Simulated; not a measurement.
# CH₈BGaSi: reading failed and doubtful runs

3 inputs were typed for CH₈BGaSi. Each is run as it stands; the log then has to tell whether the result can be used.

Computed with an electronic-structure code, Gaussian basis. Level: the settings change from run to run.

## 1. The relaxed structure

The geometry comes from an earlier relaxation with PBE0-D4 in a triple-zeta def2 set; it is a stationary point, not always the lowest conformer.

SMILES `[BH2][GaH][SiH2]C`, 12 atoms, charge 0, spin multiplicity 1.

Atoms are counted from 1 here; the program's logs count them from 0.

Bond lengths: B1–Ga2 2.059 Å, B1–H5 1.199 Å, B1–H6 1.199 Å, Ga2–Si3 2.424 Å, Ga2–H7 1.581 Å, Si3–C4 1.881 Å, Si3–H8 1.493 Å, Si3–H9 1.496 Å, C4–H10 1.092 Å, C4–H11 1.092 Å, C4–H12 1.092 Å. Angles: Ga2–B1–H5 122.2°, Ga2–B1–H6 121.9°, H5–B1–H6 115.8°, B1–Ga2–Si3 123.0°, B1–Ga2–H7 121.1°, Si3–Ga2–H7 115.9°, Ga2–Si3–C4 114.2°, Ga2–Si3–H8 110.6°, Ga2–Si3–H9 107.0°, C4–Si3–H8 109.5°, C4–Si3–H9 109.3°, H8–Si3–H9 105.9°, Si3–C4–H10 110.9°, Si3–C4–H11 110.6°, Si3–C4–H12 110.8°, H10–C4–H11 108.4°, H10–C4–H12 108.2°, H11–C4–H12 107.8°.

Geometry (Å):

```xyz
12
charge 0, multiplicity 1
B    -0.8339    2.9596    0.5275
Ga    0.3829    1.3521    0.1071
Si   -0.4724   -0.8778   -0.3082
C     0.8185   -2.2378   -0.1632
H    -1.3149    3.6398   -0.3347
H    -1.1365    3.2493    1.6509
H     1.9520    1.5200    0.0099
H    -1.6172   -1.1791    0.6021
H    -1.0377   -0.8775   -1.6932
H     0.3870   -3.2126   -0.4018
H     1.6498   -2.0528   -0.8468
H     1.2225   -2.2833    0.8505
```

## 2. Attempt 1

in.yaml reads:

```yaml
crystal:
  periodic: [false, false, false]
  atoms:
    - {symbol: B, position_ang: [-1.042380, 3.699484, 0.659326]}
    - {symbol: Ga, position_ang: [0.478673, 1.690109, 0.133897]}
    - {symbol: Si, position_ang: [-0.590512, -1.097246, -0.385293]}
    - {symbol: C, position_ang: [1.023108, -2.797243, -0.204014]}
    - {symbol: H, position_ang: [-1.643621, 4.549752, -0.418355]}
    - {symbol: H, position_ang: [-1.420632, 4.061645, 2.063681]}
    - {symbol: H, position_ang: [2.439976, 1.900024, 0.012341]}
    - {symbol: H, position_ang: [-2.021549, -1.473818, 0.752649]}
    - {symbol: H, position_ang: [-1.297156, -1.096922, -2.116463]}
    - {symbol: H, position_ang: [0.483725, -4.015723, -0.502308]}
    - {symbol: H, position_ang: [2.062196, -2.565970, -1.058561]}
    - {symbol: H, position_ang: [1.528175, -2.854091, 1.063111]}
basis:
  gaussian: {orbitals: def2-TZVPP}
magnetization: {spin_polarized: true, initial_magnetization: 1}
hamiltonian: {xc: {name: B2PLYP}}
accuracy: high
output: {forces: true}
```

Started as:

```sh
> dft run in.yaml --threads 4 --pin off --events-out ev --progress --plain --max-ram 10444MiB
```

The log of the run:

```text
Error: a molecule whose nuclei and cores have a total charge of 64 cannot have a net charge of 0 together with 1 unpaired electrons
```

Wall time 0.05 s (4 threads of INTEL XEON PLATINUM 8581C at 2.30GHz, shared host).

Diagnosis: The program refused the input. The number of unpaired electrons doesn't fit the electron count. Its coordinates are also moved off the relaxed structure (shortest distance 1.37 Å, against 1.09 Å), and have to be restored too. Cure: make charge and initial_magnetization agree: an even electron count takes an even number of unpaired electrons.

## 3. Attempt 2

in.yaml reads:

```yaml
crystal:
  periodic: [false, false, false]
  atoms:
    - {symbol: B, position_ang: [-1.575851, 5.592812, 0.996757]}
    - {symbol: Ga, position_ang: [0.723649, 2.555075, 0.202422]}
    - {symbol: Si, position_ang: [-0.892725, -1.658796, -0.582479]}
    - {symbol: C, position_ang: [1.546715, -4.228821, -0.308424]}
    - {symbol: H, position_ang: [-2.484796, 6.878232, -0.632461]}
    - {symbol: H, position_ang: [-2.147686, 6.140319, 3.119835]}
    - {symbol: H, position_ang: [3.688710, 2.872420, 0.018657]}
    - {symbol: H, position_ang: [-3.056141, -2.228091, 1.137840]}
    - {symbol: H, position_ang: [-1.961017, -1.658306, -3.199630]}
    - {symbol: H, position_ang: [0.731287, -6.070895, -0.759380]}
    - {symbol: H, position_ang: [3.117589, -3.879186, -1.600313]}
    - {symbol: H, position_ang: [2.310266, -4.314762, 1.607192]}
basis:
  gaussian: {orbitals: "6-31G*"}
total_charge: 1
magnetization: {spin_polarized: true, initial_magnetization: 1}
hamiltonian: {xc: {name: r2SCAN}, dispersion: d3bj}
scf: {lower_state_search: full}
```

Launched as before.

The log of the run, shortened:

```text
Warning: the engine holds no damping parameters fitted to this dispersion correction and functional, so the run takes those fitted to r2scan beside the three-body term, which d3bj leaves out (hamiltonian.dispersion, under Limitations)
Functional definition: r2SCAN
  name "r2SCAN"
  cite "Furness, Kaplan, Ning, Perdew & Sun, J. Phys. Chem. Lett. 11, 8208 (2020) doi:10.1021/acs.jpclett.0c02405"
  cite "Furness, Kaplan, Ning, Perdew & Sun, J. Phys. Chem. Lett. 11, 9248 (2020) doi:10.1021/acs.jpclett.0c03077"
  parent r2scan
[...]
1266 factors; their error is unknown
[...]
mean field -62049.07885735 eV, -2280.2615896312 hartree, gradient 2.3e-6 eV, S^2 4.502786; 26 other end points of the search recorded, 0 dependent functions left out
reference -62049.07888409 eV, -2280.2615906139 hartree; 32, 31 occupied and 68, 69 virtual orbitals, 1266 factors
Total energy: -62049.15444183 eV, -2280.2643673097 hartree
```

It took 26 s on 4 threads of INTEL XEON PLATINUM 8581C at 2.30GHz, shared host.

**Diagnosis.** The run converged, but a converged run isn't a right one. The coordinates are in bohr but typed as ångström. The shortest distance is 2.06 Å (C4–H11), against 1.09 Å in the relaxed molecule. It also asks for charge 1 and multiplicity 2, another species or state than the molecule above. Its energy is no property of the relaxed molecule. Fix: take the coordinates from the file in ångström, and set charge and spin to those of the species named.

## 4. Attempt 3

in.yaml reads:

```yaml
crystal:
  periodic: [true, true, true]
  atoms:
    - {symbol: B, position_ang: [-0.767192, 2.722820, 0.485264]}
    - {symbol: Ga, position_ang: [0.352303, 1.243920, 0.098548]}
    - {symbol: Si, position_ang: [-0.434617, -0.807573, -0.283576]}
    - {symbol: C, position_ang: [0.753007, -2.058771, -0.150154]}
    - {symbol: H, position_ang: [-1.209705, 3.348618, -0.307909]}
    - {symbol: H, position_ang: [-1.045585, 2.989370, 1.518869]}
    - {symbol: H, position_ang: [1.795822, 1.398417, 0.009083]}
    - {symbol: H, position_ang: [-1.487860, -1.084730, 0.553949]}
    - {symbol: H, position_ang: [-0.954707, -0.807334, -1.557717]}
    - {symbol: H, position_ang: [0.356022, -2.955572, -0.369699]}
    - {symbol: H, position_ang: [1.517776, -1.888554, -0.779101]}
    - {symbol: H, position_ang: [1.124737, -2.100611, 0.782450]}
basis:
  gaussian: {orbitals: aug-cc-pVTZ}
hamiltonian: {xc: {name: CAM-B3LYP}, dispersion: d3bjatm}
accuracy: high
scf: {lower_state_search: off}
```

Launched as before.

The log of the run:

```text
Error: YAML parse error: error: line 2 column 3: crystal: missing field `lattice` (a structure is typed as `lattice` and `atoms`, a molecule's as `atoms` in Å alone, or read from a run's directory, `checkpoint`)
 --> <input>:2:3
  |
1 | crystal:
2 |   periodic: [true, true, true]
  |   ^ crystal: missing field `lattice` (a structure is typed as `lattice` and `atoms`, a molecule's as `atoms` in Å alone, or read from a run's directory, `checkpoint`)
3 |   atoms:
4 |     - {symbol: B, position_ang: [-0.767192, 2.722820, 0.485264]}
  |
```

Wall time 0.05 s (4 threads of INTEL XEON PLATINUM 8581C at 2.30GHz, shared host).

What is wrong: The program refused the input. The molecule is marked periodic without a cell. Its coordinates are also moved off the relaxed structure (shortest distance 1.00 Å, against 1.09 Å), and have to be restored too. Cure: set periodic to false, or give a lattice.

## 5. Summary

| attempt | level | ended | cause | time |
| --- | --- | --- | --- | --- |
| 1 | B2PLYP/def2-TZVPP | refused | the number of unpaired electrons doesn't fit the electron count | 0.05 s |
| 2 | r2SCAN/6-31G* | converged | the coordinates are in bohr but typed as ångström | 26 s |
| 3 | CAM-B3LYP/aug-cc-pVTZ | refused | the molecule is marked periodic without a cell | 0.05 s |

In words: 2 refused, 1 converged. A refusal costs next to no computing time. The dangerous case is the input that converges on a wrong geometry, charge, spin, basis or grid: often only a look at the input shows it.

Hardware used for the timed run behind this: 4 threads of Intel Xeon Platinum 8581C. The machine was shared with other jobs. The program was a development build.
